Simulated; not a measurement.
**CH4AlFO: single points with varied inputs**

Aim: run CH4AlFO under a spread of inputs, and see what each costs and gives.

Program: an electronic-structure code, Gaussian basis. Level of theory: the settings change from run to run. These are calculated values, not measurements.

**1. The geometry**

An earlier PBE0-D4 in a triple-zeta def2 set relaxation fixed the geometry.

8 atoms, charge 0, spin multiplicity 1.

Atoms are counted from 1 here; the program's logs count them from 0.

Bond lengths: O1–C2 1.529 Å, O1–Al3 1.940 Å, O1–H5 0.962 Å, C2–Al3 1.932 Å, C2–H6 1.089 Å, C2–H7 1.087 Å, Al3–F4 1.661 Å, Al3–H8 1.572 Å. Angles: C2–O1–Al3 66.4°, C2–O1–H5 111.3°, Al3–O1–H5 122.2°, O1–C2–Al3 67.0°, O1–C2–H6 109.1°, O1–C2–H7 106.9°, Al3–C2–H6 120.3°, Al3–C2–H7 127.4°, H6–C2–H7 111.1°, O1–Al3–C2 46.5°, O1–Al3–F4 107.9°, O1–Al3–H8 115.0°, C2–Al3–F4 114.7°, C2–Al3–H8 126.5°, F4–Al3–H8 118.7°.

**2. HSE06/x2c-TZVPPall**

Options: multiplicity 3.

The input, in.yaml:

```yaml
crystal:
  periodic: [false, false, false]
  atoms:
    - {symbol: O, position_ang: [0.048241, 0.817934, -0.708873]}
    - {symbol: C, position_ang: [0.409587, 0.489918, 0.739793]}
    - {symbol: Al, position_ang: [-0.031385, -1.077198, -0.299857]}
    - {symbol: F, position_ang: [-1.631275, -1.520428, -0.240923]}
    - {symbol: H, position_ang: [-0.740781, 1.365520, -0.757323]}
    - {symbol: H, position_ang: [-0.330749, 0.935394, 1.401962]}
    - {symbol: H, position_ang: [1.396891, 0.905782, 0.921535]}
    - {symbol: H, position_ang: [0.971570, -1.974024, -1.112114]}
basis:
  gaussian: {orbitals: x2c-TZVPPall}
magnetization: {spin_polarized: true, initial_magnetization: 2}
hamiltonian: {xc: {name: HSE06}}
```

The run is started by

```sh
> dft run in.yaml --threads 2 --pin off --events-out ev --progress --plain --max-ram 4352MiB
```

Log:

```text
Functional definition: HSE06
  name "HSE06"
  cite "Heyd, Scuseria & Ernzerhof, J. Chem. Phys. 118, 8207 (2003) doi:10.1063/1.1564060"
  cite "Krukau, Vydrov, Izmaylov & Scuseria, J. Chem. Phys. 125, 224106 (2006) doi:10.1063/1.2404663"
  cite "Heyd & Scuseria, J. Chem. Phys. 120, 7274 (2004) doi:10.1063/1.1668634"
  cite "Ernzerhof & Perdew, J. Chem. Phys. 109, 3313 (1998) doi:10.1063/1.476928"
  cite "Perdew, Burke & Ernzerhof, Phys. Rev. Lett. 77, 3865 (1996) doi:10.1103/PhysRevLett.77.3865"
  parent pbe
  parameter a = 0.25
  parameter omega = 0.11/bohr
  # The whole range is PBE's own exchange, as in plane waves. The composition of these papers is wPBEh.
  exchange = pbe_x - a*pbe_x_sr(omega) + a*exact_x_sr(omega)
  correlation = pbe_c
1009 factors; their error is unknown
101 factors; integrals over basis functions are off by at most 4.4e-7 eV
mean field evaluation 1: about -12455.9793 eV, gradient 5.3e1 eV
mean field evaluation 2: about -12409.5356 eV, gradient 1.1e2 eV
mean field evaluation 4: about -12467.0188 eV, gradient 1.8e1 eV
mean field evaluation 8: about -12468.3590 eV, gradient 3.4e-1 eV
mean field evaluation 16: about -12468.3932 eV, gradient 3.3e-3 eV
mean field evaluation 32: about -12467.7822 eV, gradient 6.9e0 eV
mean field -12468.39322324 eV, -458.2049995737 hartree, gradient 2.5e-5 eV, S^2 2.005483; 3 other end points of the search recorded, 0 dependent functions left out
reference -12468.39327229 eV, -458.2050013763 hartree; 21, 19 occupied and 170, 172 virtual orbitals, 1009 factors
Total energy: -12468.39327229 eV, -458.2050013763 hartree
Relativity: scalar
```

It took 3.4 s on 2 threads of AMD EPYC 9B45, shared host; peak memory 0.52 GiB.

⟨S²⟩ 2.005.

**3. B97M-V/def2-TZVP**

Set apart from the defaults: a point charge of 2.00 e beside it, relativity set to none.

Edit in.yaml of step 2 so:

```diff
@@ -12,4 +12,4 @@
 basis:
-  gaussian: {orbitals: x2c-TZVPPall}
-magnetization: {spin_polarized: true, initial_magnetization: 2}
-hamiltonian: {xc: {name: HSE06}}
+  gaussian: {orbitals: def2-TZVP, point_charges: [{charge: 2.00, position_ang: [4.957, -0.738, -0.280]}]}
+hamiltonian: {xc: {name: B97M-V}, pseudopotentials: {relativity: none}}
+output: {forces: true}
```

Launched as before.

Log (excerpt; [...] marks lines left out):

```text
Functional definition: B97M-V
  name "B97M-V"
  cite "Mardirossian & Head-Gordon, J. Chem. Phys. 142, 074111 (2015) doi:10.1063/1.4907719"
  cite "Becke, J. Chem. Phys. 107, 8554 (1997) doi:10.1063/1.475007"
  cite "Vydrov & Van Voorhis, J. Chem. Phys. 133, 244103 (2010) doi:10.1063/1.3521275"
  # Of w^i u^j: cxij and so on, Table III.
[...]
  gx(w, u) = cx00 + cx01*u + cx02*u^2 + (cx10 + cx11*u)*w
  gss(w, u) = css00 + css02*u^2 + css10*w + (css32*w^3 + css42*w^4)*u^2
  gos(w, u) = cos00 + cos01*u + cos03*u^3 + cos10*w + cos32*w^3*u^2
[...]
      + integral(e_c_pw_mod_opposite_spin*gos(b97_w_opposite, b97_u_opposite)) + vv10(b, c)
922 factors; their error is unknown
[...]
mean field -12464.65380704 eV, -458.0675785629 hartree, gradient 2.6e-5 eV, S^2 0.000000; 0 other end points of the search recorded, 0 dependent functions left out
[...]
reference -12464.65386959 eV, -458.0675808615 hartree; 20, 20 occupied and 134, 134 virtual orbitals, 922 factors
Total energy: -12464.65386959 eV, -458.0675808615 hartree
Atom 0 at     0.048241     0.817934    -0.708873 Å, force     0.298737    -0.315191    -0.043386 eV/Å
Atom 1 at     0.409587     0.489918     0.739793 Å, force     0.082934    -0.156651     0.081087 eV/Å
Atom 2 at    -0.031385    -1.077198    -0.299857 Å, force    -1.621465     0.089650     0.039027 eV/Å
Atom 3 at    -1.631275    -1.520428    -0.240923 Å, force     0.909664     0.142407    -0.051610 eV/Å
Atom 4 at    -0.740781     1.365520    -0.757323 Å, force    -0.103309     0.043649    -0.015865 eV/Å
Atom 5 at    -0.330749     0.935394     1.401962 Å, force     0.265033    -0.137212    -0.049325 eV/Å
Atom 6 at     1.396891     0.905782     0.921535 Å, force    -0.100529     0.313826     0.069851 eV/Å
Atom 7 at     0.971570    -1.974024    -1.112114 Å, force     0.542723     0.110072     0.036440 eV/Å
Dipole moment:    -0.401085     0.615748     0.165597 e Å
```

Run time: 2.7 s. Hardware: 2 threads of AMD EPYC 9B45, shared host.

Largest force 1.624 eV/Å, dipole 3.62 D.

**4. RPBE/6-31G**

Edit in.yaml of step 3 so:

```diff
@@ -12,4 +12,4 @@
 basis:
-  gaussian: {orbitals: def2-TZVP, point_charges: [{charge: 2.00, position_ang: [4.957, -0.738, -0.280]}]}
-hamiltonian: {xc: {name: B97M-V}, pseudopotentials: {relativity: none}}
+  gaussian: {orbitals: 6-31G}
+hamiltonian: {xc: {name: RPBE}}
 output: {forces: true}
```

Launched as before.

Log (excerpt; [...] marks lines left out):

```text
Functional definition: RPBE
  name "RPBE"
  cite "Hammer, Hansen & Nørskov, Phys. Rev. B 59, 7413 (1999) doi:10.1103/PhysRevB.59.7413"
  cite "Perdew, Burke & Ernzerhof, Phys. Rev. Lett. 77, 3865 (1996) doi:10.1103/PhysRevLett.77.3865"
[...]
546 factors; integrals over basis functions are off by at most 2.3e-4 eV
[...]
mean field -12460.61276372 eV, -457.9190729600 hartree, gradient 2.7e-5 eV, S^2 0.000000; 0 other end points of the search recorded, 0 dependent functions left out
[...]
reference -12460.61280980 eV, -457.9190746535 hartree; 20, 20 occupied and 28, 28 virtual orbitals, 546 factors
Total energy: -12460.61280980 eV, -457.9190746535 hartree
Atom 0 at     0.048241     0.817934    -0.708873 Å, force     0.249608     0.346794    -1.328700 eV/Å
Atom 1 at     0.409587     0.489918     0.739793 Å, force     0.549537     0.221293     1.413945 eV/Å
Atom 2 at    -0.031385    -1.077198    -0.299857 Å, force     2.001867    -0.640201    -0.074483 eV/Å
Atom 3 at    -1.631275    -1.520428    -0.240923 Å, force    -2.322925    -0.671025     0.065727 eV/Å
Atom 4 at    -0.740781     1.365520    -0.757323 Å, force    -0.874877     0.905388    -0.369972 eV/Å
Atom 5 at    -0.330749     0.935394     1.401962 Å, force    -0.252210     0.129908     0.381192 eV/Å
Atom 6 at     1.396891     0.905782     0.921535 Å, force     0.376722    -0.006080     0.163129 eV/Å
Atom 7 at     0.971570    -1.974024    -1.112114 Å, force     0.272279    -0.286076    -0.250840 eV/Å
Dipole moment:     0.057206     0.612138     0.190550 e Å
```

Run time: 0.4 s. Hardware: 2 threads of AMD EPYC 9B45, shared host.

Largest force 2.419 eV/Å, dipole 3.09 D.

**5. SVWN5/x2c-TZVPPall**

This run has a point charge of 2.00 e beside it.

Edit in.yaml of step 4 so:

```diff
@@ -12,4 +12,4 @@
 basis:
-  gaussian: {orbitals: 6-31G}
-hamiltonian: {xc: {name: RPBE}}
+  gaussian: {orbitals: x2c-TZVPPall, point_charges: [{charge: 2.00, position_ang: [4.862, -0.944, 0.362]}]}
+hamiltonian: {xc: {name: SVWN5}}
 output: {forces: true}
```

Same command.

Log (excerpt; [...] marks lines left out):

```text
Functional definition: SVWN5
  name "SVWN5"
  cite "Dirac, Proc. Camb. Phil. Soc. 26, 376 (1930) doi:10.1017/S0305004100016108"
  cite "Slater, Phys. Rev. 81, 385 (1951) doi:10.1103/PhysRev.81.385"
  cite "Vosko, Wilk & Nusair, Can. J. Phys. 58, 1200 (1980) doi:10.1139/p80-159"
[...]
990 factors; their error is unknown
[...]
mean field -12413.05183687 eV, -456.1712411364 hartree, gradient 4.9e-5 eV, S^2 0.000000; 0 other end points of the search recorded, 0 dependent functions left out
[...]
reference -12413.05187868 eV, -456.1712426729 hartree; 20, 20 occupied and 171, 171 virtual orbitals, 990 factors
Total energy: -12413.05187868 eV, -456.1712426729 hartree
Relativity: scalar
Atom 0 at     0.048241     0.817934    -0.708873 Å, force     0.969848    -0.860974     0.546256 eV/Å
Atom 1 at     0.409587     0.489918     0.739793 Å, force    -0.080325    -0.205792    -0.809213 eV/Å
Atom 2 at    -0.031385    -1.077198    -0.299857 Å, force    -1.387812     0.145693     0.032094 eV/Å
Atom 3 at    -1.631275    -1.520428    -0.240923 Å, force     0.762439     0.135023    -0.017655 eV/Å
Atom 4 at    -0.740781     1.365520    -0.757323 Å, force    -0.670531     0.436043    -0.068702 eV/Å
Atom 5 at    -0.330749     0.935394     1.401962 Å, force    -0.122163    -0.003279     0.275934 eV/Å
Atom 6 at     1.396891     0.905782     0.921535 Å, force     0.316006     0.425809     0.138068 eV/Å
Atom 7 at     0.971570    -1.974024    -1.112114 Å, force     0.513002    -0.012160    -0.007545 eV/Å
Dipole moment:    -0.415678     0.636894     0.076178 e Å
```

It took 0.75 s on 2 threads of AMD EPYC 9B45, shared host.

Largest force 1.407 eV/Å, dipole 3.67 D.

**6. SPW92/def2-mTZVPP**

This run has unrestricted orbitals, atoms shaken by 0.03 Å.

The input, in.yaml:

```yaml
crystal:
  periodic: [false, false, false]
  atoms:
    - {symbol: O, position_ang: [0.027699, 0.818308, -0.706349]}
    - {symbol: C, position_ang: [0.436694, 0.546270, 0.745783]}
    - {symbol: Al, position_ang: [-0.058210, -1.062612, -0.298590]}
    - {symbol: F, position_ang: [-1.571240, -1.496948, -0.236967]}
    - {symbol: H, position_ang: [-0.741011, 1.375921, -0.806018]}
    - {symbol: H, position_ang: [-0.338414, 0.996178, 1.407551]}
    - {symbol: H, position_ang: [1.382321, 0.902559, 0.894368]}
    - {symbol: H, position_ang: [0.951108, -1.970871, -1.075943]}
basis:
  gaussian: {orbitals: def2-mTZVPP}
magnetization: {spin_polarized: true, initial_magnetization: 0}
hamiltonian: {xc: {name: SPW92}}
output: {forces: true}
```

Launched as before.

Log (excerpt; [...] marks lines left out):

```text
Functional definition: SPW92
  name "SPW92"
  cite "Dirac, Proc. Camb. Phil. Soc. 26, 376 (1930) doi:10.1017/S0305004100016108"
  cite "Slater, Phys. Rev. 81, 385 (1951) doi:10.1103/PhysRev.81.385"
  cite "Perdew & Wang, Phys. Rev. B 45, 13244 (1992) doi:10.1103/PhysRevB.45.13244"
[...]
950 factors; their error is unknown
[...]
mean field -12395.71660147 eV, -455.5341829856 hartree, gradient 4.4e-5 eV, S^2 0.000000; 0 other end points of the search recorded, 0 dependent functions left out
[...]
reference -12395.71664016 eV, -455.5341844074 hartree; 20, 20 occupied and 89, 89 virtual orbitals, 950 factors
Total energy: -12395.71664016 eV, -455.5341844074 hartree
Atom 0 at     0.027699     0.818308    -0.706349 Å, force     1.188622    -0.664200     0.009893 eV/Å
Atom 1 at     0.436694     0.546270     0.745783 Å, force    -3.721787    -1.431508    -0.665800 eV/Å
Atom 2 at    -0.058210    -1.062612    -0.298590 Å, force     3.029325     1.292629     0.393656 eV/Å
Atom 3 at    -1.571240    -1.496948    -0.236967 Å, force    -3.023566    -0.813649     0.138047 eV/Å
Atom 4 at    -0.741011     1.375921    -0.806018 Å, force    -0.849134     0.664045     0.086905 eV/Å
Atom 5 at    -0.338414     0.996178     1.407551 Å, force     0.450676    -0.183767    -0.182287 eV/Å
Atom 6 at     1.382321     0.902559     0.894368 Å, force     2.777286     1.230145     0.379642 eV/Å
Atom 7 at     0.951108    -1.970871    -1.075943 Å, force     0.148577    -0.093695    -0.160057 eV/Å
Dipole moment:     0.012340     0.556437     0.086923 e Å
```

It took 0.5 s on 2 threads of AMD EPYC 9B45, shared host.

Largest force 4.043 eV/Å, dipole 2.71 D, ⟨S²⟩ 0.000.

[end of part 1 of 2]
